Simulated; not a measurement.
**Sn2Pt: under pressure**

How does Sn2Pt compress? Cell and atoms are relaxed at 6 pressures between -2 and 40 GPa.

The COD entry's cell or inner coordinates are ideal or old and differ from later refinements, so a difference from it is no clean test against experiment.

Computed with an electronic-structure code (DFT PBEsol, scalar-relativistic, plane waves, PAW, unless a step's input says otherwise).

3 further runs of the same task are left out: 3 that didn't finish.

**1. The starting structure**

The structure is cubic, space group Fm-3m (No. 225). The conventional cell has a = 6.425 Å, b = 6.425 Å, c = 6.425 Å, α = 90.00°, β = 90.00°, γ = 90.00°. Sn (site symmetry -43m) has 4 Pt at 2.78 Å as nearest neighbours. Around Pt (site symmetry m-3m) lie 8 Sn at 2.78 Å.

Coordinates:

```cif
data_structure
_symmetry_space_group_name_H-M 'P 1'
_symmetry_Int_Tables_number 1
_cell_length_a 4.5432
_cell_length_b 4.5432
_cell_length_c 4.5432
_cell_angle_alpha 60.000
_cell_angle_beta 60.000
_cell_angle_gamma 60.000
_cell_volume 66.31
loop_
_atom_site_label
_atom_site_type_symbol
_atom_site_fract_x
_atom_site_fract_y
_atom_site_fract_z
_atom_site_occupancy
Sn1 Sn 0.25000 0.25000 0.25000 1
Sn2 Sn 0.75000 0.75000 0.75000 1
Pt1 Pt 0.00000 0.00000 0.00000 1
```

Source of the structure: the Crystallography Open Database.

**2. Quick check of gap, pressure and forces**

File input.yaml:

```yaml
crystal:
  lattice:
    - [0.0, 3.2125, 3.2125]
    - [3.2125, 0.0, 3.2125]
    - [3.2125, 3.2125, 0.0]
  atoms:
    - { symbol: Sn, position: [0.25, 0.25, 0.25] }
    - { symbol: Sn, position: [0.75, 0.75, 0.75] }
    - { symbol: Pt, position: [0.0, 0.0, 0.0] }
basis:
  ecutwfc: 420
kpoints:
  mp_grid: { grid: [6, 6, 6] }
hamiltonian:
  xc: pbesol
scf:
  occupations: { method: gaussian, width: 0.1 }
output:
  forces: true
  stress: true
  eigenvalues: true
```

The run is started by

```
$ dft run input.yaml --threads 1 --pin off --max-ram 1331MiB --backend cpu --events-out ev --progress --plain --runs-dir out
```

What it wrote, shortened:

```text
[...]
SCF converged after 6 iterations
Free energy (F): -24284.718535 eV
[...]
E sigma→0 (E₀):  -24284.708618 eV
Entropy (-TS):   -0.019834 eV (-6.611 meV/atom)
Fermi energy:    14.410100 eV
[...]
--- Forces (eV/Å), atoms counted from 1 ---
  atom   1  Sn    -0.00000000     0.00000000    -0.00000000
  atom   2  Sn    -0.00000000    -0.00000000    -0.00000000
  atom   3  Pt    -0.00000000     0.00000000    -0.00000000
[...]
--- Stress (GPa, compression-positive) ---
        1.571723      -0.000000       0.000000
       -0.000000       1.571723      -0.000000
       -0.000000      -0.000000       1.571723
  P = ⅓ Tr σ = 1.5717 GPa (15.717 kbar)
--- Band table (eV; the first three rows and the last of 16) ---
  k-point 0: bands = ["-84.5807", "-38.7792", "-38.7792", "-38.7792", "-7.3922", "-7.3922", "-7.2885", "-7.2885", "-7.2885", "-7.1431", "-7.1431", "-7.1431", "-7.0247", "-7.0247", "2.6118", "9.1185", "9.1185", "9.1185", "10.8000", "10.8000", "11.5589", "16.8725", "16.8725", "16.8725", [...]
[...]
```

Run time: 2.2 s. Hardware: 1 thread of an Arm CPU, shared host; peak memory 0.33 GiB.

Read-out: pressure 1.6 GPa, largest force 0.00 eV/Å, gap on this mesh none (metal). The gap decides the next run's mesh: 12×12×12 points.

**3. Full relaxation**

input.yaml: that of step 2 with these lines changed.

```diff
@@ -12,3 +12,3 @@
 kpoints:
-  mp_grid: { grid: [6, 6, 6] }
+  mp_grid: { grid: [12, 12, 12] }
 hamiltonian:
@@ -21 +21,6 @@
   eigenvalues: true
+relax:
+  adjacent_minimum: "off"
+  f_tol: 0.005
+  max_steps: 80
+  cell: { stress_tol: 0.05 }
```

The run is started by

```
$ dft run input.yaml --threads 1 --pin off --max-ram 1331MiB --backend cpu --events-out ev --progress --plain --runs-dir out
```

What it wrote:

```text
Warning: RAYON_NUM_THREADS=1 ignored (pool sized by the plan → 1); use --threads N
Engine: dft, aarch64-unknown-linux-gnu
Pseudopotentials: kind: paw
Pseudopotential: Sn, paw, valence charge 14, recommended cutoff 420 eV (normal), Sn.paw
Pseudopotential: Pt, paw, valence charge 18, recommended cutoff 420 eV (normal), Pt.paw
Functional definition: PBEsol
  exchange = pbesol_x
  correlation = pbesol_c
Crystal: 3 atoms, lattice volume = 66.307 Å³
Basis set: ecut = 420 eV, 1291 PW (Γ), exchange–correlation on 64×64×64 points (8 copies of the dense FFT grid, shifted against one another)
Bands: 28, of which v1, the nominal top of the filled ones, is band 23 counted from 1 (22 counted from 0)
Symmetry: 48 space group operations
Space group: Fm-3m (ITA 225), of the structure as read, at distance tolerance 4.0e-5 Å
k-points: 72 of 1728
Non-local potential: Sn, projectors of the file, l = 0: 2, l = 1: 2, l = 2: 2, l = 3: 2
Non-local potential: Pt, projectors of the file, l = 0: 3, l = 1: 2, l = 2: 2, l = 3: 1
PAW form: soft (Blöchl's): semilocal exchange-correlation on the pseudo side does not see the compensation charge
PAW frozen core: Sn, regenerated for the run's functional, and the local potential with it (the file was generated under x = pbe(κ = 0.804, μ = 0.2195149727645171), c = pbe(β = 0.06672455060314922))
PAW frozen core: Pt, regenerated for the run's functional, and the local potential with it (the file was generated under x = pbe(κ = 0.804, μ = 0.2195149727645171), c = pbe(β = 0.06672455060314922))
PAW one-centre angular grid: Sn, 590 points (default); XC on 64 Gauss nodes
PAW one-centre angular grid: Pt, 590 points (default); XC on 64 Gauss nodes
Initial density: superposition of atomic densities (neutral atoms: chi_scale 0, normalization atom), corrected by the library's trained network
Initial wavefunctions: pseudopotential atomic-orbital guess
Functional: x = pbesol(κ = 0.804, μ = 0.12345679012345678), c = pbesol(β = 0.046)
SCF iter   1: F=—  HF=-24284.771165 eV  |F-HF|=—  |Δ(HF+E_count)|=         —  Δρ=3.36e-3  dr2=8.63e-3  ethr=1.77e-3  ⟨swp⟩=6.3  Hψ=8638  notcnv=0
preconditioner: auto → LDOS  [metal: Δε(μ)=0.031 eV  Ē_g=17.068 eV  σ=0.100 eV  W_gap=0.17  n_scr=14 (ndim 8)  ℏωp=28.1 eV  f_vac=0.043  D(μ)=1.24/eV (n_scr^D=8)  β→1.0]
SCF iter   2: F=—  HF=-24284.769189 eV  |F-HF|=—  |Δ(HF+E_count)|=   1.98e-3  Δρ=2.27e-3  dr2=2.59e-3  ethr=1.88e-5  ⟨swp⟩=2.0  Hψ=4270  notcnv=0  defer=49
SCF iter   3: F=—  HF=-24284.767724 eV  |F-HF|=—  |Δ(HF+E_count)|=   1.46e-3  Δρ=2.79e-4  dr2=7.47e-5  ethr=5.63e-6  ⟨swp⟩=2.0  Hψ=3334  notcnv=0  defer=49
SCF iter   4: F=—  HF=-24284.767704 eV  |F-HF|=—  |Δ(HF+E_count)|=   2.04e-5  Δρ=5.86e-5  dr2=2.45e-6  ethr=1.62e-7  ⟨swp⟩=2.0  Hψ=3335  notcnv=0  defer=49
iter 5 did not close the SCF: its close was put off for the readings that it lacked (scf_convergence_deferred on its scf_iter line)
SCF iter   5: F=-24284.767703 eV  HF=-24284.767703 eV  |F-HF|=2.46e-8  |Δ(HF+E_count)|=   4.96e-7  Δρ=1.31e-5  dr2=8.77e-8  ethr=5.33e-9  ⟨swp⟩=2.0  Hψ=3593  notcnv=0  defer=49
SCF iter   6: F=-24284.767703 eV  HF=-24284.767703 eV  |F-HF|=1.93e-10  |Δ(HF+E_count)|=   5.55e-9  Δρ=2.08e-6  dr2=3.14e-9  ethr=1.91e-10  ⟨swp⟩=5.0  Hψ=9318  notcnv=0
SCF 1 converged in 6 iterations: F = -24284.767703 eV  dr2 = 3.14e-9
relax step   1: F+E_penalty+E_count = -24284.76770312 eV  Δ(F+E_penalty+E_count) = +0.000e0 eV  max|allowed force component| = 1.927e-17 eV/Å  Δτ_max = 0.0000 Å  P = +1.559 GPa  Ω = 66.307 Å³  (6 SCF iters, dr2 threshold 1.00e-7 eV, accepted)
[... 12 lines left out ...]
relax step   2: F+E_penalty+E_count = -24284.75993644 eV  Δ(F+E_penalty+E_count) = +7.767e-3 eV  max|allowed force component| = 6.476e-17 eV/Å  Δτ_max = 0.0000 Å  P = -2.282 GPa  Ω = 68.777 Å³  energy of the carried Pulay correction = -1.094e-3 eV  (5 SCF iters, dr2 threshold 3.00e-7 eV, rejected (line search))
[... 20 lines left out ...]
relax step   4: F+E_penalty+E_count = -24284.77178134 eV  Δ(F+E_penalty+E_count) = -2.797e-5 eV  max|allowed force component| = 3.084e-17 eV/Å  Δτ_max = 0.0000 Å  P = -0.002 GPa  Ω = 67.246 Å³  energy of the carried Pulay correction = -4.204e-4 eV  (4 SCF iters, dr2 threshold 1.18e-8 eV, accepted)
[... 8 lines left out ...]
relax step   5: F+E_penalty+E_count = -24284.77220321 eV  Δ(F+E_penalty+E_count) = -4.219e-4 eV  max|allowed force component| = 6.785e-17 eV/Å  Δτ_max = 0.0000 Å  P = -0.004 GPa  Ω = 67.246 Å³  stress off target by 3.92e-3 GPa  SCF on the basis re-selected at this cell (its energy is not comparable with the rows above)  (5 SCF iters)
[... 1 line left out ...]
SCF converged after 5 iterations
Free energy (F): -24284.772203 eV
Harris-Foulkes:  -24284.772203 eV  (|F-HF|=3.64e-12)
Internal energy: -24284.766254 eV  (E = F + TS)
E sigma→0 (E₀):  -24284.769228 eV
Entropy (-TS):   -0.005949 eV (-1.983 meV/atom)
Fermi energy:    14.188748 eV
--- Per-component energies (eV) ---
  E_band       = -380.957911
  E_kinetic    = 1015.716947
  E_local      = -3833.336711  (includes V_loc(G=0)·N_el)
  E_nonlocal   = 142.084531
  E_hartree    = 1899.428681
  E_xc         = -1019.885618
  E_vxc        = -497.941620  (∫ρ·V_xc dr)
  E_paw        = -17450.129656  (= ΣΔE_a)
  E_vpaw       = -1006.338668  (= ΣTr[D̂ρ^β])
  E_aug_tail   = 0.000177  (compensation charges beyond the density's cutoff)
  E_ewald      = -5039.501266
  E_core_change = 0.856661  (= ΣΔE_core)
  E_smearing   = -0.005949  (= −TS)
  E_closure    = 0.000000  (closes the sum)
  Σ components = -24284.772203   (vs F -24284.772203, Δ=0.00e0)
--- Forces (eV/Å), atoms counted from 1 ---
  atom   1  Sn     0.00000000     0.00000000    -0.00000000
  atom   2  Sn    -0.00000000    -0.00000000    -0.00000000
  atom   3  Pt    -0.00000000     0.00000000    -0.00000000
  max |Σ_I F_I| component: 3.70e-17 eV/Å
--- Stress (GPa, compression-positive) ---
       -0.003919       0.000000       0.000000
        0.000000      -0.003919       0.000000
        0.000000      -0.000000      -0.003919
  P = ⅓ Tr σ = -0.0039 GPa (-0.039 kbar)
--- Band table (eV; the first three rows and the last of 72) ---
[... 4 lines left out ...]
--- Relaxed structure (4 steps of the walk, 3 accepted, 1 SCFs on fresh bases) ---
  F+E_penalty+E_count = -24284.77220321 eV   max|allowed force component| = 6.785e-17 eV/Å   (the final SCF, on the basis selected at the relaxed cell)
  cell:  # Å, volume = 67.2457 Å³
    - [-1.2738430082238982e-35, 3.2275884977353018, 3.2275884977353018]
    - [3.2275884977353018, -6.36921504111948e-36, 3.2275884977353018]
    - [3.2275884977353018, 3.2275884977353018, 4.4584505287836414e-35]
  atoms:
    - { symbol: Sn, position: [0.25, 0.25, 0.25] }
    - { symbol: Sn, position: [0.7499999999999999, 0.7499999999999999, 0.7499999999999999] }
    - { symbol: Pt, position: [3.5127613285273026e-35, -2.1128608879734586e-35, -4.964702677651921e-35] }
```

Run time: 40 s. Hardware: 1 thread of an Arm CPU, shared host; peak memory 0.42 GiB.

Relaxation path:

```csv
step,energy from step 1 (eV/cell),largest force component (eV/Å),pressure (GPa),volume (Å³)
1,0.0000,0.0000,1.56,66.31
2,0.0078,0.0000,-2.28,68.78
3,-0.0040,0.0000,-0.07,67.29
4,-0.0041,0.0000,0.00,67.25
5,-0.0045,0.0000,0.00,67.25
```

Step 1 is the start. Step 5 repeats the geometry before it on a plane-wave basis chosen anew for that cell, so its energy need not be comparable with the rows above. Step 2 was tried and not accepted.

Lengths and angles in the start's conventional setting:

|  | before | after | change |
| --- | --- | --- | --- |
| a (Å) | 6.425 | 6.455 | +0.5 % |
| b (Å) | 6.425 | 6.455 | +0.5 % |
| c (Å) | 6.425 | 6.455 | +0.5 % |
| volume (Å³/atom) | 22.10 | 22.42 | +1.4 % |
| shortest distance (Å) | 2.782 | 2.795 | +0.5 % |
| space group (0.01 Å) | Fm-3m | Fm-3m | same |

Forces and stress were held to the start's 48 operations: a distortion of lower symmetry was not tested.

**4. -2 GPa**

input.yaml: that of step 3 with these lines changed.

```diff
@@ -2,5 +2,5 @@
   lattice:
-    - [0.0, 3.2125, 3.2125]
-    - [3.2125, 0.0, 3.2125]
-    - [3.2125, 3.2125, 0.0]
+    - [0.0, 3.2483053852, 3.2483053852]
+    - [3.2483053852, 0.0, 3.2483053852]
+    - [3.2483053852, 3.2483053852, 0.0]
   atoms:
@@ -23,4 +23,4 @@
   adjacent_minimum: "off"
-  f_tol: 0.005
-  max_steps: 80
-  cell: { stress_tol: 0.05 }
+  f_tol: 0.008
+  max_steps: 50
+  cell: { stress_tol: 0.08, p_target: -2.0 }
```

The run is started by

```
$ dft run input.yaml --threads 1 --pin off --max-ram 1331MiB --backend cpu --events-out ev --progress --plain --runs-dir out
```

What it wrote:

```text
Warning: RAYON_NUM_THREADS=1 ignored (pool sized by the plan → 1); use --threads N
[... 7 set-up lines as earlier in the session ...]
Crystal: 3 atoms, lattice volume = 68.549 Å³
Basis set: ecut = 420 eV, 1363 PW (Γ), exchange–correlation on 64×64×64 points (8 copies of the dense FFT grid, shifted against one another)
Bands: 28, of which v1, the nominal top of the filled ones, is band 23 counted from 1 (22 counted from 0)
[... 1 set-up line as earlier in the session ...]
Space group: Fm-3m (ITA 225), of the structure as read, at distance tolerance 4.1e-5 Å
k-points: 72 of 1728
[... 10 set-up lines as earlier in the session ...]
SCF iter   1: F=—  HF=-24284.767699 eV  |F-HF|=—  |Δ(HF+E_count)|=         —  Δρ=3.38e-3  dr2=1.05e-2  ethr=1.77e-3  ⟨swp⟩=6.3  Hψ=8606  notcnv=0
preconditioner: auto → LDOS  [metal: Δε(μ)=0.074 eV  Ē_g=16.887 eV  σ=0.100 eV  W_gap=0.39  n_scr=14 (ndim 8)  ℏωp=27.6 eV  f_vac=0.045  D(μ)=1.20/eV (n_scr^D=8)  β→1.0]
SCF iter   2: F=—  HF=-24284.765623 eV  |F-HF|=—  |Δ(HF+E_count)|=   2.08e-3  Δρ=2.40e-3  dr2=3.60e-3  ethr=2.29e-5  ⟨swp⟩=2.0  Hψ=4271  notcnv=0  defer=48
SCF iter   3: F=—  HF=-24284.764035 eV  |F-HF|=—  |Δ(HF+E_count)|=   1.59e-3  Δρ=3.42e-4  dr2=1.21e-4  ethr=7.83e-6  ⟨swp⟩=2.0  Hψ=3334  notcnv=0  defer=48
SCF iter   4: F=—  HF=-24284.764020 eV  |F-HF|=—  |Δ(HF+E_count)|=   1.58e-5  Δρ=1.30e-4  dr2=1.19e-5  ethr=2.62e-7  ⟨swp⟩=2.3  Hψ=2898  notcnv=0  defer=48
SCF iter   5: F=—  HF=-24284.764016 eV  |F-HF|=—  |Δ(HF+E_count)|=   3.89e-6  Δρ=1.97e-5  dr2=3.16e-7  ethr=2.59e-8  ⟨swp⟩=2.2  Hψ=3515  notcnv=0  defer=48
SCF iter   6: F=-24284.764016 eV  HF=-24284.764016 eV  |F-HF|=3.46e-10  |Δ(HF+E_count)|=   6.52e-9  Δρ=1.62e-6  dr2=2.53e-9  ethr=2.17e-10  ⟨swp⟩=7.6  Hψ=8411  notcnv=0
SCF 1 converged in 6 iterations: F = -24284.764016 eV  dr2 = 2.53e-9
relax step   1: F+E_penalty+E_count = -24284.76401569 eV  Δ(F+E_penalty+E_count) = +0.000e0 eV  max|allowed force component| = 2.467e-17 eV/Å  Δτ_max = 0.0000 Å  P = -1.968 GPa  Ω = 68.549 Å³  (6 SCF iters, dr2 threshold 1.00e-7 eV, accepted)
[... 8 lines left out ...]
SCF 2 converged in 4 iterations: F = -24284.764016 eV  dr2 = 3.94e-12
relax step   2: F+E_penalty+E_count = -24284.76401569 eV  Δ(F+E_penalty+E_count) = -4.839e-10 eV  max|allowed force component| = 2.467e-17 eV/Å  Δτ_max = 0.0000 Å  P = -1.968 GPa  Ω = 68.549 Å³  stress off target by 3.23e-2 GPa  SCF on the basis re-selected at this cell (its energy is not comparable with the rows above)  (4 SCF iters)
[... 1 line left out ...]
SCF converged after 4 iterations
Free energy (F): -24284.764016 eV
Harris-Foulkes:  -24284.764016 eV  (|F-HF|=3.64e-12)
Internal energy: -24284.758025 eV  (E = F + TS)
E sigma→0 (E₀):  -24284.761020 eV
Entropy (-TS):   -0.005991 eV (-1.997 meV/atom)
Fermi energy:    13.815962 eV
--- Per-component energies (eV) ---
  E_band       = -395.209321
  E_kinetic    = 1014.468136
  E_local      = -3882.520212  (includes V_loc(G=0)·N_el)
  E_nonlocal   = 142.044261
  E_hartree    = 1916.951948
  E_xc         = -1019.370859
  E_vxc        = -497.235778  (∫ρ·V_xc dr)
  E_paw        = -17449.827578  (= ΣΔE_a)
  E_vpaw       = -1005.869975  (= ΣTr[D̂ρ^β])
  E_aug_tail   = 0.000191  (compensation charges beyond the density's cutoff)
  E_ewald      = -5007.360574
  E_core_change = 0.856661  (= ΣΔE_core)
  E_smearing   = -0.005991  (= −TS)
  E_closure    = -0.000000  (closes the sum)
  Σ components = -24284.764016   (vs F -24284.764016, Δ=0.00e0)
--- Forces (eV/Å), atoms counted from 1 ---
  atom   1  Sn    -0.00000000    -0.00000000     0.00000000
  atom   2  Sn    -0.00000000    -0.00000000    -0.00000000
  atom   3  Pt    -0.00000000    -0.00000000    -0.00000000
  max |Σ_I F_I| component: 6.94e-17 eV/Å
--- Stress (GPa, compression-positive) ---
       -1.967674      -0.000000       0.000000
        0.000000      -1.967674      -0.000000
        0.000000       0.000000      -1.967674
  P = ⅓ Tr σ = -1.9677 GPa (-19.677 kbar)
--- Band table (eV; the first three rows and the last of 72) ---
[... 4 lines left out ...]
--- Relaxed structure (1 steps of the walk, 1 accepted, 1 SCFs on fresh bases) ---
  F+E_penalty+E_count = -24284.76401569 eV   max|allowed force component| = 2.467e-17 eV/Å   (the final SCF, on the basis selected at the relaxed cell)
  cell:  # Å, volume = 68.5489 Å³
    - [0.0, 3.2483053852, 3.2483053852]
    - [3.2483053852, 0.0, 3.2483053852]
    - [3.2483053852, 3.2483053852, 0.0]
  atoms:
    - { symbol: Sn, position: [0.25, 0.25, 0.25] }
    - { symbol: Sn, position: [0.75, 0.75, 0.75] }
    - { symbol: Pt, position: [0.0, 0.0, 0.0] }
```

Run time: 19 s. Hardware: 1 thread of an Arm CPU, shared host; peak memory 0.42 GiB.

Relaxation path:

```
step  E - E(step 1) (eV/cell)  largest force component (eV/Å)  pressure (GPa)  volume (Å³)
   1                   0.0000                          0.0000           -1.97        68.55
   2                   0.0000                          0.0000           -1.97        68.55
```

Step 1 is the start. Step 2 repeats the geometry before it on a plane-wave basis chosen anew for that cell, so its energy need not be comparable with the rows above.

Lengths and angles in the start's conventional setting:

«Before» is this run's own start.

|  | before | after | change |
| --- | --- | --- | --- |
| a (Å) | 6.497 | 6.497 | 0.0 % |
| b (Å) | 6.497 | 6.497 | 0.0 % |
| c (Å) | 6.497 | 6.497 | 0.0 % |
| volume (Å³/atom) | 22.85 | 22.85 | 0.0 % |
| shortest distance (Å) | 2.813 | 2.813 | 0.0 % |
| space group (0.01 Å) | Fm-3m | Fm-3m | same |

Forces and stress were held to the start's 48 operations: a distortion of lower symmetry was not tested.

Each run starts from the neighbouring pressure's cell, scaled by a guess. What is minimised is E + PV, not the energy in the table.

(Continued in part 2 of 4.)

Hardware used for the timed runs behind this: one thread of Arm Neoverse V1 (where recorded). Some machines were shared, and the program was a development build.
